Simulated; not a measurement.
# Ni: biaxial against axial strain

Aim: for Ni, map the energy over biaxial and axial strain.

Computed with an electronic-structure code (DFT PBEsol, scalar-relativistic, plane waves, PAW, unless a step's input says otherwise).

2 further runs of the same task are left out: 1 that didn't finish, 1 set aside as unsound or not needed.

## Step 1: The structure to begin with

The structure is cubic, space group Im-3m (No. 229). Conventional cell: a = 2.767 Å, b = 2.767 Å, c = 2.767 Å, α = 90.00°, β = 90.00°, γ = 90.00°. Around Ni (site symmetry m-3m) lie 8 Ni at 2.40 Å.

Coordinates:

```
Ni
1.0
    -1.38372    1.38372    1.38372
     1.38372   -1.38372    1.38372
     1.38372    1.38372   -1.38372
Ni
1
Direct
  0.00000 0.00000 0.00000
```

It goes back to an entry of the Materials Project, which need not be the stable form.

The cell is taken as given, not relaxed at this level.

## Step 2: The reference cell

The reference gives a free energy of -5804.8750 eV, pressure -2.74 GPa, largest force 0.000 eV/Å and gap on the mesh none (metal). It was computed beforehand with the settings of the runs below.

## Step 3: Next: biaxial against axial strain

The cell is strained by p along both x and y and by q along z, with fractional coordinates fixed.

## Step 4: Point p = -0.080, q = -0.080

The input, input.yaml:

```yaml
crystal:
  lattice:
    - [-1.2730182324, 1.2730182324, 1.2730182324]
    - [1.2730182324, -1.2730182324, 1.2730182324]
    - [1.2730182324, 1.2730182324, -1.2730182324]
  atoms:
    - { symbol: Ni, position: [0.0, 0.0, 0.0], spin: 0.5 }
basis:
  ecutwfc: 420
kpoints:
  mp_grid: { grid: [24, 24, 24] }
hamiltonian:
  xc: pbesol
scf:
  occupations: { method: gaussian, width: 0.15 }
output:
  forces: true
  stress: true
  eigenvalues: true
  populations: true
magnetization:
  spin_polarized: true
```

On the command line:

```console
$ dft run input.yaml --threads 1 --pin off --max-ram 2560MiB --backend cpu --events-out ev --progress --plain --runs-dir out
```

Log, shortened:

```text
Warning: RAYON_NUM_THREADS=1 ignored (pool sized by the plan → 1); use --threads N
[...]
Pseudopotentials: kind: paw
Pseudopotential: Ni, paw, valence charge 18, recommended cutoff 420 eV (normal), Ni.paw
Functional definition: PBEsol
[...]
Crystal: 1 atoms, lattice volume = 8.252 Å³
Basis set: ecut = 420 eV, 177 PW (Γ), exchange–correlation on 30×30×30 points (8 copies of the dense FFT grid, shifted against one another)
Bands: 14, of which v1, the nominal top of the filled ones, is band 9 counted from 1 (8 counted from 0)
Symmetry: 48 space group operations
Space group: Im-3m (ITA 229), of the structure as read, at distance tolerance 2.0e-5 Å
Magnetic group: BNS 229.140 (UNI 1642), of the structure as read, at distance tolerance 2.0e-5 Å
k-points: 413 of 13824
[...]
Starting moments: Σ|m| = 0.5 μB on 1 of 1 site
[...]
WARN: the starting moments were not kept: the SCF closed with an absolute magnetisation of 1.6e-6 μB, where they sum to 0.5 μB in size (1 site). That is at most 0.1 of that sum. Measured as dr2_m measures the in/out step, that magnetisation stands 8.0e-12 eV from none, at or under the [...]
Spin contamination: 0.0000 ħ² per cell (⟨S²⟩ above its minimum at these occupations)
Per-site moments (μB) at R_I (Å): [(1.6114534879858774e-6, 0.9095345562098088)]
Free energy (F): -5804.376480 eV
[...]
E sigma→0 (E₀):  -5804.368638 eV
Entropy (-TS):   -0.015684 eV (-15.684 meV/atom)
Fermi energy:    25.082567 eV
[...]
--- Forces (eV/Å), atoms counted from 1 ---
  atom   1  Ni    -0.00000000     0.00000000    -0.00000000
[...]
--- Stress (GPa, compression-positive) ---
       91.961958      -0.000000      -0.000000
        0.000000      91.961958      -0.000000
       -0.000000       0.000000      91.961958
  P = ⅓ Tr σ = 91.9620 GPa (919.620 kbar)
--- Band table (eV; the first three rows and the last of 826) ---
  k-point 0 ↑: bands = ["-78.2208", "-38.4216", "-38.4216", "-38.4216", "14.0214", "22.2229", "22.2229", "22.2229", "24.2289", "24.2289", "53.9978", "53.9978", "53.9978", "60.7809"]
[...]
--- Löwdin populations: 1 site ---
  site symbol       q [e]    m [muB]
     0     Ni     17.7815     0.0000
  spilling = 0.012141 (of n_electrons = 18.000000)
```

It took 24 s on 1 thread of Intel Xeon at 2.70GHz, shared host; peak memory 0.41 GiB.

By site:

```
atom  Löwdin electrons
 Ni1             17.78
```

The Löwdin counts miss 0.22 of the 18 electrons, which the atomic orbitals do not span, so they are no charges.

## Step 5: Point p = -0.080, q = 0.000

Changes to input.yaml since step 4:

```diff
@@ -2,5 +2,5 @@
   lattice:
-    - [-1.2730182324, 1.2730182324, 1.2730182324]
-    - [1.2730182324, -1.2730182324, 1.2730182324]
-    - [1.2730182324, 1.2730182324, -1.2730182324]
+    - [-1.2730182324, 1.2730182324, 1.38371547]
+    - [1.2730182324, -1.2730182324, 1.38371547]
+    - [1.2730182324, 1.2730182324, -1.38371547]
   atoms:
```

On the command line:

```console
$ dft run input.yaml --threads 1 --pin off --max-ram 2560MiB --backend cpu --events-out ev --progress --plain --runs-dir out
```

Log, shortened:

```text
[...]
SCF converged after 13 iterations
Magnetization: 0.2540 μB (9.1270 up, 8.8730 down)
Absolute magnetization: 0.2752 μB (∫|ρ↑−ρ↓|, with the PAW one-centre terms)
Spin contamination: 0.0011 ħ² per cell (⟨S²⟩ above its minimum at these occupations)
Per-site moments (μB) at R_I (Å): [(0.26377708248736764, 0.9366402110233604)]
Free energy (F): -5804.692004 eV
[...]
E sigma→0 (E₀):  -5804.682900 eV
[...]
        0.000000       0.000000      52.920283
  P = ⅓ Tr σ = 48.5653 GPa (485.653 kbar)
--- Band table (eV; the first three rows and the last of 2126) ---
  k-point 0 ↑: bands = ["-80.5826", "-40.8681", "-40.8681", "-40.8529", "12.2604", "19.8368", "19.8368", "20.3710", "21.4503", "22.0365", "49.5006", "51.4602", "51.4602", "56.3403"]
[...]
--- Löwdin populations: 1 site ---
  site symbol       q [e]    m [muB]
     0     Ni     17.7793     0.2622
  spilling = 0.012260 (of n_electrons = 18.000000)
```

Wall time 39 s (1 thread of Intel Xeon at 2.70GHz, shared host); peak memory 0.56 GiB.

## Step 6: p = -0.080, q = 0.080

Changes to input.yaml since step 5:

```diff
@@ -2,5 +2,5 @@
   lattice:
-    - [-1.2730182324, 1.2730182324, 1.38371547]
-    - [1.2730182324, -1.2730182324, 1.38371547]
-    - [1.2730182324, 1.2730182324, -1.38371547]
+    - [-1.2730182324, 1.2730182324, 1.4944127076]
+    - [1.2730182324, -1.2730182324, 1.4944127076]
+    - [1.2730182324, 1.2730182324, -1.4944127076]
   atoms:
```

On the command line:

```console
$ dft run input.yaml --threads 1 --pin off --max-ram 2560MiB --backend cpu --events-out ev --progress --plain --runs-dir out
```

Log, shortened:

```text
[...]
SCF converged after 11 iterations
Magnetization: 0.5503 μB (9.2752 up, 8.7248 down)
Absolute magnetization: 0.6094 μB (∫|ρ↑−ρ↓|, with the PAW one-centre terms)
Spin contamination: 0.0039 ħ² per cell (⟨S²⟩ above its minimum at these occupations)
Per-site moments (μB) at R_I (Å): [(0.577539499258365, 0.9651460039129688)]
Free energy (F): -5804.875046 eV
[...]
E sigma→0 (E₀):  -5804.866005 eV
[...]
        0.000000       0.000000      28.558242
  P = ⅓ Tr σ = 20.3264 GPa (203.264 kbar)
--- Band table (eV; the first three rows and the last of 2126) ---
  k-point 0 ↑: bands = ["-82.6757", "-43.0290", "-43.0290", "-42.9761", "10.7936", "17.8541", "17.8541", "18.6991", "18.9807", "19.9318", "45.9649", "49.0358", "49.0358", "52.6420"]
[...]
--- Löwdin populations: 1 site ---
  site symbol       q [e]    m [muB]
     0     Ni     17.7766     0.5718
  spilling = 0.012414 (of n_electrons = 18.000000)
```

Wall time 37 s (1 thread of Intel Xeon at 2.70GHz, shared host); peak memory 0.57 GiB.

## Step 7: Changed: mp_grid.shift [0.5, 0.5, 0.5]

Changes to input.yaml since step 6:

```diff
@@ -10,3 +10,3 @@
 kpoints:
-  mp_grid: { grid: [24, 24, 24] }
+  mp_grid: { grid: [24, 24, 24], shift: [0.5, 0.5, 0.5] }
 hamiltonian:
@@ -17,5 +17,4 @@
   forces: true
+  eigenvalues: true
   stress: true
-  eigenvalues: true
-  populations: true
 magnetization:
```

On the command line:

```console
$ dft run input.yaml --threads 1 --pin off --max-ram 2560MiB --backend cpu --events-out ev --progress --plain --runs-dir out
```

Log, shortened:

```text
Warning: RAYON_NUM_THREADS=1 ignored (pool sized by the plan → 1); use --threads N
[...]
[... 3 set-up lines as earlier in the session ...]
[...]
Crystal: 1 atoms, lattice volume = 9.687 Å³
Basis set: ecut = 420 eV, 185 PW (Γ), exchange–correlation on 32×32×32 points (8 copies of the dense FFT grid, shifted against one another)
[...]
--- Forces (eV/Å), atoms counted from 1 ---
  atom   1  Ni    -0.00000000     0.00000000     0.00000000
[...]
--- Stress (GPa, compression-positive) ---
       16.248150      -0.000000       0.000000
       -0.000000      16.248150      -0.000000
        0.000000      -0.000000      28.803630
  P = ⅓ Tr σ = 20.4333 GPa (204.333 kbar)
--- Band table (eV; the first three rows and the last of 2112) ---
  k-point 0 ↑: bands = ["-82.6828", "-43.0447", "-43.0393", "-42.9876", "10.9120", "17.8219", "17.8907", "18.6876", "18.9744", "19.9062", "45.6893", "48.3444", "48.5574", "51.5586"]
[...]
```

Run time: 25 s. Hardware: 1 thread of Intel Xeon at 2.70GHz, shared host; peak memory 0.58 GiB.

```
    run     ending  energy change  pressure (GPa)  gap (eV)  abs. moment (μB)  force (eV/Å)  cycles  time
 step 6  converged              0            20.3      0.00              0.61          0.00      11  37 s
variant  converged  +0.3 meV/atom            20.4      0.00              0.62          0.00      10  25 s
```

Changing the k-point mesh leaves the energy as it was (+0.3 meV/atom). Cost: 10 SCF cycles against 11, 25 s against 37 s.

## Step 8: At p = 0.000, q = -0.080

Changes to input.yaml since step 6:

```diff
@@ -2,5 +2,5 @@
   lattice:
-    - [-1.2730182324, 1.2730182324, 1.4944127076]
-    - [1.2730182324, -1.2730182324, 1.4944127076]
-    - [1.2730182324, 1.2730182324, -1.4944127076]
+    - [-1.38371547, 1.38371547, 1.2730182324]
+    - [1.38371547, -1.38371547, 1.2730182324]
+    - [1.38371547, 1.38371547, -1.2730182324]
   atoms:
```

On the command line:

```console
$ dft run input.yaml --threads 1 --pin off --max-ram 2560MiB --backend cpu --events-out ev --progress --plain --runs-dir out
```

Log, shortened:

```text
[...]
the search or the solves at the SCF's close seem to have found levels that the self-consistency loop had missed (the run counts 1). By its estimate they hold under 1e-12 electrons; where the run keeps them, the occupations were computed again with them
SCF converged after 11 iterations
Magnetization: 0.4947 μB (9.2473 up, 8.7527 down)
Absolute magnetization: 0.5436 μB (∫|ρ↑−ρ↓|, with the PAW one-centre terms)
[...]
       -0.000000       0.000000      15.996037
  P = ⅓ Tr σ = 18.7169 GPa (187.169 kbar)
--- Band table (eV; the first three rows and the last of 2126) ---
  k-point 0 ↑: bands = ["-82.7666", "-43.1804", "-43.0696", "-43.0696", "10.6764", "17.6000", "18.1149", "18.1149", "19.1335", "19.8518", "46.9226", "46.9226", "49.3628", "52.4505"]
[...]
--- Löwdin populations: 1 site ---
  site symbol       q [e]    m [muB]
     0     Ni     17.7765     0.5130
  spilling = 0.012417 (of n_electrons = 18.000000)
```

Run time: 38 s. Hardware: 1 thread of Intel Xeon at 2.70GHz, shared host; peak memory 0.57 GiB.

## Step 9: A run with other settings

The input, input.yaml:

```yaml
crystal:
  lattice:
    - [-1.10697238, 1.10697238, 1.01841459]
    - [1.10697238, -1.10697238, 1.01841459]
    - [1.10697238, 1.10697238, -1.01841459]
  atoms:
    - { symbol: Ni, position: [0.0, 0.0, 0.0], spin: 0.5 }
basis:
  ecutwfc: 420
kpoints:
  mp_grid: { grid: [24, 24, 24] }
hamiltonian:
  xc: pbesol
scf:
  occupations: { method: gaussian, width: 0.15 }
  max_iter: 80
output:
  forces: true
  eigenvalues: true
  stress: true
magnetization:
  spin_polarized: true
```

On the command line:

```console
$ dft run input.yaml --threads 1 --pin off --max-ram 2560MiB --backend cpu --events-out ev --progress --plain --runs-dir out
```

Log, shortened:

```text
Warning: RAYON_NUM_THREADS=1 ignored (pool sized by the plan → 1); use --threads N
[...]
[... 3 set-up lines as earlier in the session ...]
[...]
Crystal: 1 atoms, lattice volume = 4.992 Å³
Basis set: ecut = 420 eV, 87 PW (Γ), exchange–correlation on 30×30×30 points (8 copies of the dense FFT grid, shifted against one another)
Bands: 14, of which v1, the nominal top of the filled ones, is band 9 counted from 1 (8 counted from 0)
Symmetry: 16 space group operations
[...]
WARN: the starting moments were not kept: the SCF closed with an absolute magnetisation of 7.4e-7 μB, where they sum to 0.5 μB in size (1 site). That is at most 0.1 of that sum. Measured as dr2_m measures the in/out step, that magnetisation stands 1.8e-12 eV from none, at or under the [...]
Free energy (F): -5796.861662 eV
[...]
E sigma→0 (E₀):  -5796.857541 eV
Entropy (-TS):   -0.008241 eV (-8.241 meV/atom)
Fermi energy:    44.736462 eV
[...]
--- Forces (eV/Å), atoms counted from 1 ---
  atom   1  Ni    -0.00000000     0.00000000    -0.00000000
[...]
--- Stress (GPa, compression-positive) ---
      930.706443       0.000000       0.000000
        0.000000     930.706443       0.000000
       -0.000000      -0.000000     955.204328
  P = ⅓ Tr σ = 938.8724 GPa (9388.724 kbar)
--- Band table (eV; the first three rows and the last of 2126) ---
  k-point 0 ↑: bands = ["-61.1882", "-20.0021", "-20.0021", "-19.9768", "29.5797", "37.8609", "39.2225", "39.2225", "41.7021", "43.3166", "76.7080", "76.7080", "80.1735", "90.0330"]
[...]
```

Wall time 27 s (1 thread of Intel Xeon at 2.70GHz, shared host); peak memory 0.49 GiB.

## Step 10: Checking the result

The run converged and reported no error, with warnings (seeded moment not kept). It gives a pressure of 939 GPa, far from the sound run.

The structure is squeezed far below its natural size. The shortest distance in the input is 1.87 Å.

The cure: use the intended lattice or bond lengths.

```
    run     ending  energy change  pressure (GPa)  gap (eV)  abs. moment (μB)  force (eV/Å)  cycles  time
 step 8  converged              0            18.7      0.00              0.54          0.00      11  38 s
altered  converged  +7.99 eV/atom           938.9      0.00              0.00          0.00      10  27 s
```

Changing the structure moves the energy by +7.99 eV/atom, and the pressure goes from 18.7 to 938.9 GPa and the absolute moment goes from 0.54 to 0.00 μB. Cost: 10 SCF cycles against 11.

## Step 11: Point p = 0.000, q = 0.080

Changes to input.yaml since step 8:

```diff
@@ -2,5 +2,5 @@
   lattice:
-    - [-1.38371547, 1.38371547, 1.2730182324]
-    - [1.38371547, -1.38371547, 1.2730182324]
-    - [1.38371547, 1.38371547, -1.2730182324]
+    - [-1.38371547, 1.38371547, 1.4944127076]
+    - [1.38371547, -1.38371547, 1.4944127076]
+    - [1.38371547, 1.38371547, -1.4944127076]
   atoms:
```

On the command line:

```console
$ dft run input.yaml --threads 1 --pin off --max-ram 2560MiB --backend cpu --events-out ev --progress --plain --runs-dir out
```

Log, shortened:

```text
Warning: RAYON_NUM_THREADS=1 ignored (pool sized by the plan → 1); use --threads N
[...]
[... 3 set-up lines as earlier in the session ...]
[...]
Crystal: 1 atoms, lattice volume = 11.445 Å³
Basis set: ecut = 420 eV, 217 PW (Γ), exchange–correlation on 36×36×36 points (8 copies of the dense FFT grid, shifted against one another)
[...]
        0.000000     -17.937634       0.000000
        0.000000       0.000000     -12.336847
  P = ⅓ Tr σ = -16.0707 GPa (-160.707 kbar)
--- Band table (eV; the first three rows and the last of 2126) ---
  k-point 0 ↑: bands = ["-86.3111", "-46.7512", "-46.7512", "-46.6955", "8.0513", "14.4367", "14.4367", "14.7857", "15.5869", "16.0315", "41.3959", "42.8265", "42.8265", "46.2303"]
[...]
--- Löwdin populations: 1 site ---
  site symbol       q [e]    m [muB]
     0     Ni     17.7748     0.6209
  spilling = 0.012511 (of n_electrons = 18.000000)
```

Wall time 37 s (1 thread of Intel Xeon at 2.70GHz, shared host); peak memory 0.6 GiB.

## Step 12: At p = 0.080, q = -0.080

Changes to input.yaml since step 11:

```diff
@@ -2,5 +2,5 @@
   lattice:
-    - [-1.38371547, 1.38371547, 1.4944127076]
-    - [1.38371547, -1.38371547, 1.4944127076]
-    - [1.38371547, 1.38371547, -1.4944127076]
+    - [-1.4944127076, 1.4944127076, 1.2730182324]
+    - [1.4944127076, -1.4944127076, 1.2730182324]
+    - [1.4944127076, 1.4944127076, -1.2730182324]
   atoms:
```

On the command line:

```console
$ dft run input.yaml --threads 1 --pin off --max-ram 2560MiB --backend cpu --events-out ev --progress --plain --runs-dir out
```

Log, shortened:

```text
Warning: RAYON_NUM_THREADS=1 ignored (pool sized by the plan → 1); use --threads N
[...]
[... 3 set-up lines as earlier in the session ...]
[...]
Crystal: 1 atoms, lattice volume = 11.372 Å³
Basis set: ecut = 420 eV, 201 PW (Γ), exchange–correlation on 36×36×36 points (8 copies of the dense FFT grid, shifted against one another)
[...]
        0.000000     -14.783955      -0.000000
        0.000000       0.000000     -14.392690
  P = ⅓ Tr σ = -14.6535 GPa (-146.535 kbar)
--- Band table (eV; the first three rows and the last of 2126) ---
  k-point 0 ↑: bands = ["-86.2244", "-46.7731", "-46.5740", "-46.5740", "8.1512", "14.1751", "14.9896", "14.9896", "15.2152", "16.3781", "40.6003", "40.6003", "44.8812", "45.4804"]
[...]
--- Löwdin populations: 1 site ---
  site symbol       q [e]    m [muB]
     0     Ni     17.7761     0.6407
  spilling = 0.012440 (of n_electrons = 18.000000)
```

Wall time 44 s (1 thread of Intel Xeon at 2.70GHz, shared host); peak memory 0.6 GiB.

## Step 13: Changing settings: mp_grid.grid [36, 36, 36], preconditioner resta

Changes to input.yaml since step 12:

```diff
@@ -10,3 +10,3 @@
 kpoints:
-  mp_grid: { grid: [24, 24, 24] }
+  mp_grid: { grid: [36, 36, 36] }
 hamiltonian:
@@ -15,7 +15,7 @@
   occupations: { method: gaussian, width: 0.15 }
+  mixing: { preconditioner: resta }
 output:
   forces: true
+  eigenvalues: true
   stress: true
-  eigenvalues: true
-  populations: true
 magnetization:
```

On the command line:

```console
$ dft run input.yaml --threads 1 --pin off --max-ram 2560MiB --backend cpu --events-out ev --progress --plain --runs-dir out
```

Log, shortened:

```text
Warning: RAYON_NUM_THREADS=1 ignored (pool sized by the plan → 1); use --threads N
[...]
[... 3 set-up lines as earlier in the session ...]
[...]
Crystal: 1 atoms, lattice volume = 11.372 Å³
Basis set: ecut = 420 eV, 201 PW (Γ), exchange–correlation on 36×36×36 points (8 copies of the dense FFT grid, shifted against one another)
[...]
--- Forces (eV/Å), atoms counted from 1 ---
  atom   1  Ni     0.00000000    -0.00000000    -0.00000000
[...]
--- Stress (GPa, compression-positive) ---
      -14.781286      -0.000000       0.000000
       -0.000000     -14.781286       0.000000
        0.000000       0.000000     -14.427467
  P = ⅓ Tr σ = -14.6633 GPa (-146.633 kbar)
--- Band table (eV; the first three rows and the last of 6698) ---
  k-point 0 ↑: bands = ["-86.2235", "-46.7723", "-46.5730", "-46.5730", "8.1513", "14.1759", "14.9899", "14.9899", "15.2165", "16.3792", "40.6003", "40.6003", "44.8814", "45.4807"]
[...]
```

It took 1.9 min on 1 thread of Intel Xeon at 2.70GHz, shared host; peak memory 1.2 GiB.

```
    run     ending  energy change  pressure (GPa)  gap (eV)  abs. moment (μB)  force (eV/Å)  cycles     time
step 12  converged              0           -14.7      0.00              0.69          0.00       9     44 s
variant  converged  -0.1 meV/atom           -14.7      0.00              0.69          0.00      10  1.9 min
```

Changing the k-point mesh and mixing leaves the energy as it was (-0.1 meV/atom). Cost: 10 SCF cycles against 9, 1.9 min against 44 s.

## Step 14: Point p = 0.080, q = 0.000

Changes to input.yaml since step 12:

```diff
@@ -2,5 +2,5 @@
   lattice:
-    - [-1.4944127076, 1.4944127076, 1.2730182324]
-    - [1.4944127076, -1.4944127076, 1.2730182324]
-    - [1.4944127076, 1.4944127076, -1.2730182324]
+    - [-1.4944127076, 1.4944127076, 1.38371547]
+    - [1.4944127076, -1.4944127076, 1.38371547]
+    - [1.4944127076, 1.4944127076, -1.38371547]
   atoms:
```

On the command line:

```console
$ dft run input.yaml --threads 1 --pin off --max-ram 2560MiB --backend cpu --events-out ev --progress --plain --runs-dir out
```

Log, shortened:

```text
[...]
SCF converged after 11 iterations
Magnetization: 0.6306 μB (9.3153 up, 8.6847 down)
Absolute magnetization: 0.7138 μB (∫|ρ↑−ρ↓|, with the PAW one-centre terms)
Spin contamination: 0.0076 ħ² per cell (⟨S²⟩ above its minimum at these occupations)
Per-site moments (μB) at R_I (Å): [(0.6680394942996067, 1.0420183706464496)]
Free energy (F): -5804.713288 eV
[...]
E sigma→0 (E₀):  -5804.702243 eV
[...]
        0.000000       0.000000     -27.203563
  P = ⅓ Tr σ = -24.6630 GPa (-246.630 kbar)
--- Band table (eV; the first three rows and the last of 2126) ---
  k-point 0 ↑: bands = ["-87.8230", "-48.3447", "-48.2336", "-48.2336", "6.9625", "12.8812", "13.2161", "13.2161", "13.9779", "14.4937", "39.2389", "39.2389", "41.2959", "43.2704"]
[...]
--- Löwdin populations: 1 site ---
  site symbol       q [e]    m [muB]
     0     Ni     17.7761     0.6611
  spilling = 0.012440 (of n_electrons = 18.000000)
```

It took 42 s on 1 thread of Intel Xeon at 2.70GHz, shared host; peak memory 0.62 GiB.

## Step 15: p = 0.080, q = 0.080

Changes to input.yaml since step 14:

```diff
@@ -2,5 +2,5 @@
   lattice:
-    - [-1.4944127076, 1.4944127076, 1.38371547]
-    - [1.4944127076, -1.4944127076, 1.38371547]
-    - [1.4944127076, 1.4944127076, -1.38371547]
+    - [-1.4944127076, 1.4944127076, 1.4944127076]
+    - [1.4944127076, -1.4944127076, 1.4944127076]
+    - [1.4944127076, 1.4944127076, -1.4944127076]
   atoms:
```

On the command line:

```console
$ dft run input.yaml --threads 1 --pin off --max-ram 2560MiB --backend cpu --events-out ev --progress --plain --runs-dir out
```

Log, shortened:

```text
[...]
SCF converged after 9 iterations
Magnetization: 0.6521 μB (9.3260 up, 8.6740 down)
Absolute magnetization: 0.7414 μB (∫|ρ↑−ρ↓|, with the PAW one-centre terms)
Spin contamination: 0.0087 ħ² per cell (⟨S²⟩ above its minimum at these occupations)
Per-site moments (μB) at R_I (Å): [(0.6921100316560194, 1.0677144790289061)]
Free energy (F): -5804.534709 eV
[...]
E sigma→0 (E₀):  -5804.521669 eV
[...]
        0.000000      -0.000000     -29.791271
  P = ⅓ Tr σ = -29.7913 GPa (-297.913 kbar)
--- Band table (eV; the first three rows and the last of 826) ---
  k-point 0 ↑: bands = ["-89.1983", "-49.6676", "-49.6676", "-49.6676", "5.9699", "11.7583", "11.7583", "11.7583", "12.8295", "12.8295", "37.8156", "37.8156", "37.8156", "40.8837"]
[...]
--- Löwdin populations: 1 site ---
  site symbol       q [e]    m [muB]
     0     Ni     17.7786     0.6849
  spilling = 0.012301 (of n_electrons = 18.000000)
```

Wall time 16 s (1 thread of Intel Xeon at 2.70GHz, shared host); peak memory 0.45 GiB.

(Part 1 of 3 ends here.)
